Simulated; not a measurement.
**WSe₂: a line through an energy map**

One line of a two-coordinate grid on WSe2 (P-6m2, No. 187; 3 atoms in the cell): shift of Se2 along [0 0 1] is varied, at volume per atom at fixed shape = 22.84 Å³.

Computed with an electronic-structure code (DFT LDA+D3(BJ), scalar-relativistic, plane waves, PAW, unless a step's input says otherwise).

1 further run of the same task is left out (set aside as unsound or not needed).

### Step 1. The starting structure

Symmetry: P-6m2, No. 187, hexagonal system. Conventional cell: a = 3.207 Å, b = 3.207 Å, c = 6.746 Å, α = 90.00°, β = 90.00°, γ = 120.00°. Around W (site symmetry -6m2) lie 6 Se at 2.50 Å. Around Se (site symmetry 3m) lie 3 W at 2.50 Å.

Structure file:

```
CELL_PARAMETERS angstrom
3.20704 0.00000 0.00000
-1.60352 2.77738 0.00000
0.00000 0.00000 6.74642
ATOMIC_POSITIONS crystal
W 0.00000 0.00000 0.00000
Se 0.33333 0.66667 0.24802
Se 0.33333 0.66667 0.75198
```

It goes back to an entry of the Materials Project, which need not be the stable form.

This cell was relaxed beforehand with the same method: volume 20.03 Å³/atom, gap on the mesh 1.06 eV.

### Step 2. What is varied

Atoms count from 1 in the order of the input.

The energy is mapped over a free internal coordinate and the cell.

- shift of Se2 along [0 0 1], its symmetry partners moved as symmetry demands (measured in the relaxed cell): 5 values from −0.30 to 0.30 Å
- volume per atom at fixed shape: 5 values from 17.23 to 22.84 Å³

Nothing else is relaxed (all other coordinates fixed). Energies count from the relaxed crystal. Points are written as (first, second).

### Step 3. Grid point (−0.30 Å, 22.84 Å³)

Contents of input.yaml:

```yaml
crystal:
  lattice:
    - [3.3502271228, 0.0, 0.0]
    - [-1.6751135614, 2.9013817968, 0.0]
    - [0.0, 0.0, 7.0476306951]
  atoms:
    - { symbol: W, position: [0.0, 0.0, 0.0] }
    - { symbol: Se, position: [0.3333333333, 0.6666666667, 0.2036989477] }
    - { symbol: Se, position: [0.3333333333, 0.6666666667, 0.7963010523] }
basis:
  ecutwfc: 420
kpoints:
  mp_grid: { grid: [12, 12, 4] }
hamiltonian:
  xc: lda
  pseudopotentials: { kind: paw, paw: { folder: soft_1 } }
  dispersion: d3bj
scf:
  occupations: { method: gaussian, width: 0.05 }
output:
  forces: true
  stress: true
  eigenvalues: true
```

The run is started by

```
$ dft run input.yaml --threads 1 --pin off --max-ram 2048MiB --backend cpu --events-out ev --progress --plain --runs-dir out
```

The program printed, cut to the lines that bear on the results:

```text
Warning: <dir> the record states the generating functional pbe (its physics header spells it `PBE`), which answers neither for hamiltonian.xc's functional nor for the lda family's — results may be inconsistent (PPs are generated against a specific XC)
[...]
Warning: the engine holds no damping parameters fitted to this dispersion correction and functional, so the run takes those fitted to pbe (hamiltonian.dispersion, under Limitations)
Warning: RAYON_NUM_THREADS=1 ignored (pool sized by the plan → 1); use --threads N
[...]
Pseudopotentials: kind: paw
Pseudopotential: W, paw, valence charge 14, recommended cutoff 420 eV (normal), <dir>
Pseudopotential: Se, paw, valence charge 16, recommended cutoff 420 eV (normal), <dir>
Functional definition: SPW92
[...]
Crystal: 3 atoms, lattice volume = 68.505 Å³
Basis set: ecut = 420 eV, 1331 PW (Γ)
Bands: 28, of which v1, the nominal top of the filled ones, is band 23 counted from 1 (22 counted from 0)
Symmetry: 12 space group operations
Space group: P-6m2 (ITA 187), of the structure as read, at distance tolerance 4.1e-5 Å
k-points: 57 of 576 (time reversal used)
[...]
SCF iter   1: F=—  HF=-20899.850948 eV  |F-HF|=—  |Δ(HF+E_count)|=         —  Δρ=3.59e-2  dr2=2.00e0  ethr=3.10e-3  ⟨swp⟩=6.4  Hψ=6763  notcnv=0
[...]
SCF iter   9: F=-20899.333193 eV  HF=-20899.333193 eV  |F-HF|=6.75e-9  |Δ(HF+E_count)|=   2.55e-8  Δρ=7.25e-6  dr2=3.61e-8  ethr=2.17e-10  ⟨swp⟩=8.9  Hψ=8256  notcnv=0
[...]
SCF converged after 9 iterations
Free energy (F): -20899.333193 eV
[...]
E sigma→0 (E₀):  -20899.333060 eV
Entropy (-TS):   -0.000266 eV (-0.089 meV/atom)
Fermi energy:    10.542242 eV
[...]
--- Forces (eV/Å), atoms counted from 1 ---
  atom   1  W      0.00000000    -0.00000000     0.00000000
  atom   2  Se    -0.00000000     0.00000000     4.35445071
  atom   3  Se     0.00000000     0.00000000    -4.35445071
[...]
--- Stress (GPa, compression-positive) ---
        3.928784      -0.000000      -0.000000
       -0.000000       3.928784       0.000000
       -0.000000       0.000000      26.228949
  P = ⅓ Tr σ = 11.3622 GPa (113.622 kbar)
--- Band table (eV; the first three rows and the last of 57) ---
[...]
```

It took 19 s on 1 thread of Arm Neoverse N1, shared host; peak memory 0.34 GiB.

Energy on the map's scale: 329 meV/atom.

### Step 4. The run at (−0.15 Å, 22.84 Å³)

Edit input.yaml of step 3 so:

```diff
@@ -7,4 +7,4 @@
     - { symbol: W, position: [0.0, 0.0, 0.0] }
-    - { symbol: Se, position: [0.3333333333, 0.6666666667, 0.2036989477] }
-    - { symbol: Se, position: [0.3333333333, 0.6666666667, 0.7963010523] }
+    - { symbol: Se, position: [0.3333333333, 0.6666666667, 0.2258588354] }
+    - { symbol: Se, position: [0.3333333333, 0.6666666667, 0.7741411646] }
 basis:
```

The run is started by

```
$ dft run input.yaml --threads 1 --pin off --max-ram 2048MiB --backend cpu --events-out ev --progress --plain --runs-dir out
```

The program printed, cut to the lines that bear on the results:

```text
Warning: <dir> the record states the generating functional pbe (its physics header spells it `PBE`), which answers neither for hamiltonian.xc's functional nor for the lda family's — results may be inconsistent (PPs are generated against a specific XC)
[...]
Warning: the engine holds no damping parameters fitted to this dispersion correction and functional, so the run takes those fitted to pbe (hamiltonian.dispersion, under Limitations)
Warning: RAYON_NUM_THREADS=1 ignored (pool sized by the plan → 1); use --threads N
[...]
[... 4 set-up lines as earlier in the session ...]
[...]
Crystal: 3 atoms, lattice volume = 68.505 Å³
Basis set: ecut = 420 eV, 1331 PW (Γ)
Bands: 28, of which v1, the nominal top of the filled ones, is band 23 counted from 1 (22 counted from 0)
[... 2 set-up lines as earlier in the session ...]
k-points: 57 of 576 (time reversal used)
[...]
SCF iter   1: F=—  HF=-20900.622086 eV  |F-HF|=—  |Δ(HF+E_count)|=         —  Δρ=3.35e-2  dr2=2.32e0  ethr=3.10e-3  ⟨swp⟩=6.1  Hψ=6525  notcnv=0
[...]
SCF iter   9: F=-20900.090734 eV  HF=-20900.090734 eV  |F-HF|=1.66e-8  |Δ(HF+E_count)|=   3.05e-7  Δρ=6.68e-6  dr2=3.82e-8  ethr=2.17e-10  ⟨swp⟩=6.0  Hψ=6763  notcnv=0
[...]
SCF converged after 9 iterations
Free energy (F): -20900.090734 eV
[...]
E sigma→0 (E₀):  -20900.090734 eV
Fermi energy:    10.764246 eV
[...]
--- Forces (eV/Å), atoms counted from 1 ---
  atom   1  W      0.00000000    -0.00000000     0.00000000
  atom   2  Se    -0.00000000     0.00000000     0.66479687
  atom   3  Se     0.00000000     0.00000000    -0.66479687
[...]
--- Stress (GPa, compression-positive) ---
       -7.279337      -0.000000      -0.000000
       -0.000000      -7.279337       0.000000
       -0.000000       0.000000       2.164095
  P = ⅓ Tr σ = -4.1315 GPa (-41.315 kbar)
--- Band table (eV; the first three rows and the last of 57) ---
  k-point 0: bands = ["-63.9886", "-37.6831", "-37.6831", "-37.6822", "-37.6822", "-37.6467", "-37.6467", "-37.6448", "-37.6448", "-37.6316", "-37.6275", "-28.2128", "-28.1457", "-28.1457", "-4.9445", "-3.3543", "3.5985", "7.1770", "7.1770", "8.4018", "8.4018", "8.9178", "9.6172", [...]
[...]
```

Run time: 17 s. Hardware: 1 thread of Arm Neoverse N1, shared host; peak memory 0.34 GiB.

On the map this point reads 77 meV/atom.

### Step 5. Point (0.00 Å, 22.84 Å³)

Edit input.yaml of step 4 so:

```diff
@@ -7,4 +7,4 @@
     - { symbol: W, position: [0.0, 0.0, 0.0] }
-    - { symbol: Se, position: [0.3333333333, 0.6666666667, 0.2258588354] }
-    - { symbol: Se, position: [0.3333333333, 0.6666666667, 0.7741411646] }
+    - { symbol: Se, position: [0.3333333333, 0.6666666667, 0.2480187231] }
+    - { symbol: Se, position: [0.3333333333, 0.6666666667, 0.7519812769] }
 basis:
```

The run is started by

```
$ dft run input.yaml --threads 1 --pin off --max-ram 2048MiB --backend cpu --events-out ev --progress --plain --runs-dir out
```

The program printed, cut to the lines that bear on the results:

```text
Warning: <dir> the record states the generating functional pbe (its physics header spells it `PBE`), which answers neither for hamiltonian.xc's functional nor for the lda family's — results may be inconsistent (PPs are generated against a specific XC)
[...]
Warning: the engine holds no damping parameters fitted to this dispersion correction and functional, so the run takes those fitted to pbe (hamiltonian.dispersion, under Limitations)
Warning: RAYON_NUM_THREADS=1 ignored (pool sized by the plan → 1); use --threads N
[...]
[... 4 set-up lines as earlier in the session ...]
[...]
Crystal: 3 atoms, lattice volume = 68.505 Å³
Basis set: ecut = 420 eV, 1331 PW (Γ)
Bands: 28, of which v1, the nominal top of the filled ones, is band 23 counted from 1 (22 counted from 0)
[... 2 set-up lines as earlier in the session ...]
k-points: 57 of 576 (time reversal used)
[...]
SCF iter   1: F=—  HF=-20900.433370 eV  |F-HF|=—  |Δ(HF+E_count)|=         —  Δρ=3.19e-2  dr2=2.81e0  ethr=3.10e-3  ⟨swp⟩=6.0  Hψ=6315  notcnv=0
[...]
SCF iter   9: F=-20899.874002 eV  HF=-20899.874002 eV  |F-HF|=3.38e-9  |Δ(HF+E_count)|=   2.43e-7  Δρ=6.18e-6  dr2=1.91e-8  ethr=2.17e-10  ⟨swp⟩=5.7  Hψ=6485  notcnv=0
[...]
SCF converged after 9 iterations
Free energy (F): -20899.874002 eV
[...]
E sigma→0 (E₀):  -20899.874002 eV
Fermi energy:    10.620579 eV
[...]
--- Forces (eV/Å), atoms counted from 1 ---
  atom   1  W      0.00000000    -0.00000000     0.00000000
  atom   2  Se     0.00000000     0.00000000    -1.87895826
  atom   3  Se    -0.00000000     0.00000000     1.87895826
[...]
--- Stress (GPa, compression-positive) ---
      -14.053935      -0.000000       0.000000
       -0.000000     -14.053935       0.000000
        0.000000       0.000000     -17.252056
  P = ⅓ Tr σ = -15.1200 GPa (-151.200 kbar)
--- Band table (eV; the first three rows and the last of 57) ---
  k-point 0: bands = ["-64.0844", "-37.6082", "-37.6082", "-37.6079", "-37.6079", "-37.5884", "-37.5884", "-37.5877", "-37.5877", "-37.5807", "-37.5789", "-28.2620", "-28.1443", "-28.1443", "-4.4274", "-3.2563", "3.7290", "8.0121", "8.0121", "8.8025", "9.0229", "9.0229", "9.1782", [...]
[...]
```

Run time: 16 s. Hardware: 1 thread of Arm Neoverse N1, shared host; peak memory 0.34 GiB.

On the map this point reads 149 meV/atom.

### Step 6. The run at (0.15 Å, 22.84 Å³)

Edit input.yaml of step 5 so:

```diff
@@ -7,4 +7,4 @@
     - { symbol: W, position: [0.0, 0.0, 0.0] }
-    - { symbol: Se, position: [0.3333333333, 0.6666666667, 0.2480187231] }
-    - { symbol: Se, position: [0.3333333333, 0.6666666667, 0.7519812769] }
+    - { symbol: Se, position: [0.3333333333, 0.6666666667, 0.2701786108] }
+    - { symbol: Se, position: [0.3333333333, 0.6666666667, 0.7298213892] }
 basis:
```

The run is started by

```
$ dft run input.yaml --threads 1 --pin off --max-ram 2048MiB --backend cpu --events-out ev --progress --plain --runs-dir out
```

The program printed, cut to the lines that bear on the results:

```text
Warning: <dir> the record states the generating functional pbe (its physics header spells it `PBE`), which answers neither for hamiltonian.xc's functional nor for the lda family's — results may be inconsistent (PPs are generated against a specific XC)
[...]
Warning: the engine holds no damping parameters fitted to this dispersion correction and functional, so the run takes those fitted to pbe (hamiltonian.dispersion, under Limitations)
Warning: RAYON_NUM_THREADS=1 ignored (pool sized by the plan → 1); use --threads N
[...]
[... 4 set-up lines as earlier in the session ...]
[...]
Crystal: 3 atoms, lattice volume = 68.505 Å³
Basis set: ecut = 420 eV, 1331 PW (Γ)
Bands: 28, of which v1, the nominal top of the filled ones, is band 23 counted from 1 (22 counted from 0)
[... 2 set-up lines as earlier in the session ...]
k-points: 57 of 576 (time reversal used)
[...]
SCF iter   1: F=—  HF=-20899.592315 eV  |F-HF|=—  |Δ(HF+E_count)|=         —  Δρ=3.12e-2  dr2=3.39e0  ethr=3.10e-3  ⟨swp⟩=5.8  Hψ=6209  notcnv=0
[...]
SCF iter   9: F=-20899.008092 eV  HF=-20899.008092 eV  |F-HF|=3.38e-9  |Δ(HF+E_count)|=   1.56e-7  Δρ=6.09e-6  dr2=1.73e-8  ethr=2.17e-10  ⟨swp⟩=4.6  Hψ=6019  notcnv=0
[...]
SCF converged after 9 iterations
Free energy (F): -20899.008092 eV
[...]
E sigma→0 (E₀):  -20899.008092 eV
Fermi energy:    10.428633 eV
[...]
--- Forces (eV/Å), atoms counted from 1 ---
  atom   1  W      0.00000000    -0.00000000     0.00000000
  atom   2  Se     0.00000000     0.00000000    -3.54376151
  atom   3  Se    -0.00000000     0.00000000     3.54376151
[...]
--- Stress (GPa, compression-positive) ---
      -17.756480      -0.000000       0.000000
       -0.000000     -17.756480       0.000000
        0.000000       0.000000     -30.877737
  P = ⅓ Tr σ = -22.1302 GPa (-221.302 kbar)
--- Band table (eV; the first three rows and the last of 57) ---
  k-point 0: bands = ["-64.2065", "-37.5694", "-37.5685", "-37.5685", "-37.5678", "-37.5678", "-37.5667", "-37.5647", "-37.5647", "-37.5646", "-37.5646", "-28.3564", "-28.1941", "-28.1941", "-4.1114", "-3.0920", "3.7167", "8.6406", "8.6406", "8.7753", "8.9047", "9.5717", "9.5717", [...]
[...]
```

It took 16 s on 1 thread of Arm Neoverse N1, shared host; peak memory 0.34 GiB.

On the map this point reads 438 meV/atom.

### Step 7. Grid point (0.30 Å, 22.84 Å³)

Edit input.yaml of step 6 so:

```diff
@@ -7,4 +7,4 @@
     - { symbol: W, position: [0.0, 0.0, 0.0] }
-    - { symbol: Se, position: [0.3333333333, 0.6666666667, 0.2701786108] }
-    - { symbol: Se, position: [0.3333333333, 0.6666666667, 0.7298213892] }
+    - { symbol: Se, position: [0.3333333333, 0.6666666667, 0.2923384985] }
+    - { symbol: Se, position: [0.3333333333, 0.6666666667, 0.7076615015] }
 basis:
```

The run is started by

```
$ dft run input.yaml --threads 1 --pin off --max-ram 2048MiB --backend cpu --events-out ev --progress --plain --runs-dir out
```

The program printed, cut to the lines that bear on the results:

```text
Warning: <dir> the record states the generating functional pbe (its physics header spells it `PBE`), which answers neither for hamiltonian.xc's functional nor for the lda family's — results may be inconsistent (PPs are generated against a specific XC)
[...]
Warning: the engine holds no damping parameters fitted to this dispersion correction and functional, so the run takes those fitted to pbe (hamiltonian.dispersion, under Limitations)
Warning: RAYON_NUM_THREADS=1 ignored (pool sized by the plan → 1); use --threads N
[...]
[... 4 set-up lines as earlier in the session ...]
[...]
Crystal: 3 atoms, lattice volume = 68.505 Å³
Basis set: ecut = 420 eV, 1331 PW (Γ)
Bands: 28, of which v1, the nominal top of the filled ones, is band 23 counted from 1 (22 counted from 0)
[... 2 set-up lines as earlier in the session ...]
k-points: 57 of 576 (time reversal used)
[...]
SCF iter   1: F=—  HF=-20898.331499 eV  |F-HF|=—  |Δ(HF+E_count)|=         —  Δρ=3.15e-2  dr2=4.15e0  ethr=3.10e-3  ⟨swp⟩=5.6  Hψ=5905  notcnv=0
[...]
SCF iter   9: F=-20897.724455 eV  HF=-20897.724455 eV  |F-HF|=3.96e-9  |Δ(HF+E_count)|=   6.78e-8  Δρ=4.10e-6  dr2=9.57e-9  ethr=2.17e-10  ⟨swp⟩=8.9  Hψ=6601  notcnv=0
[...]
SCF converged after 9 iterations
Free energy (F): -20897.724455 eV
[...]
E sigma→0 (E₀):  -20897.724315 eV
Entropy (-TS):   -0.000281 eV (-0.094 meV/atom)
Fermi energy:    10.214543 eV
[...]
--- Forces (eV/Å), atoms counted from 1 ---
  atom   1  W      0.00000000    -0.00000000     0.00000000
  atom   2  Se     0.00000000     0.00000000    -4.58446778
  atom   3  Se    -0.00000000     0.00000000     4.58446778
[...]
--- Stress (GPa, compression-positive) ---
      -19.224251      -0.000000       0.000000
       -0.000000     -19.224251       0.000000
        0.000000       0.000000     -38.034504
  P = ⅓ Tr σ = -25.4943 GPa (-254.943 kbar)
--- Band table (eV; the first three rows and the last of 57) ---
[...]
```

Run time: 18 s. Hardware: 1 thread of Arm Neoverse N1, shared host; peak memory 0.34 GiB.

Energy on the map's scale: 866 meV/atom.

### Step 8. Results

```
shift of Se2 along [0 0 1], its symmetry partners moved as symmetry demands (measured in the relaxed cell) (Å)  step  energy (meV/atom)  slope (meV/atom per Å)  pressure (GPa)  band gap on the k-mesh (eV)  largest force on an atom (eV/Å)
                                                                                                         −0.30     3                329                   −3033            11.4                         0.00                             4.35
                                                                                                         −0.15     4                 77                    −463            −4.1                         0.78                             0.67
                                                                                                          0.00     5                149                    1309           −15.1                         1.01                             1.88
                                                                                                          0.15     6                438                    2468           −22.1                         0.48                             3.54
                                                                                                          0.30     7                866                    3193           −25.5                         0.05                             4.58
```

Energies count from the relaxed crystal. Slopes come from the forces (and the stress, where the cell changes), not from differences of energies.

In words: The lowest point of the line is at −0.15 Å, 77 meV/atom from the zero. A fit to energies and slopes at the lowest point and its two neighbours puts the minimum at −0.116 Å, with a curvature of about 13000 meV/atom per Å². The highest point computed, at 0.30 Å, lies 789 meV/atom above the lowest. The gap on the mesh reads zero on part of the line; semilocal functionals close small gaps early. This is one cut through a surface in two coordinates; the map's lowest point lies off it. The gap on the mesh closes on part of the grid. Spin-orbit coupling is left out, which matters for the bands of W.
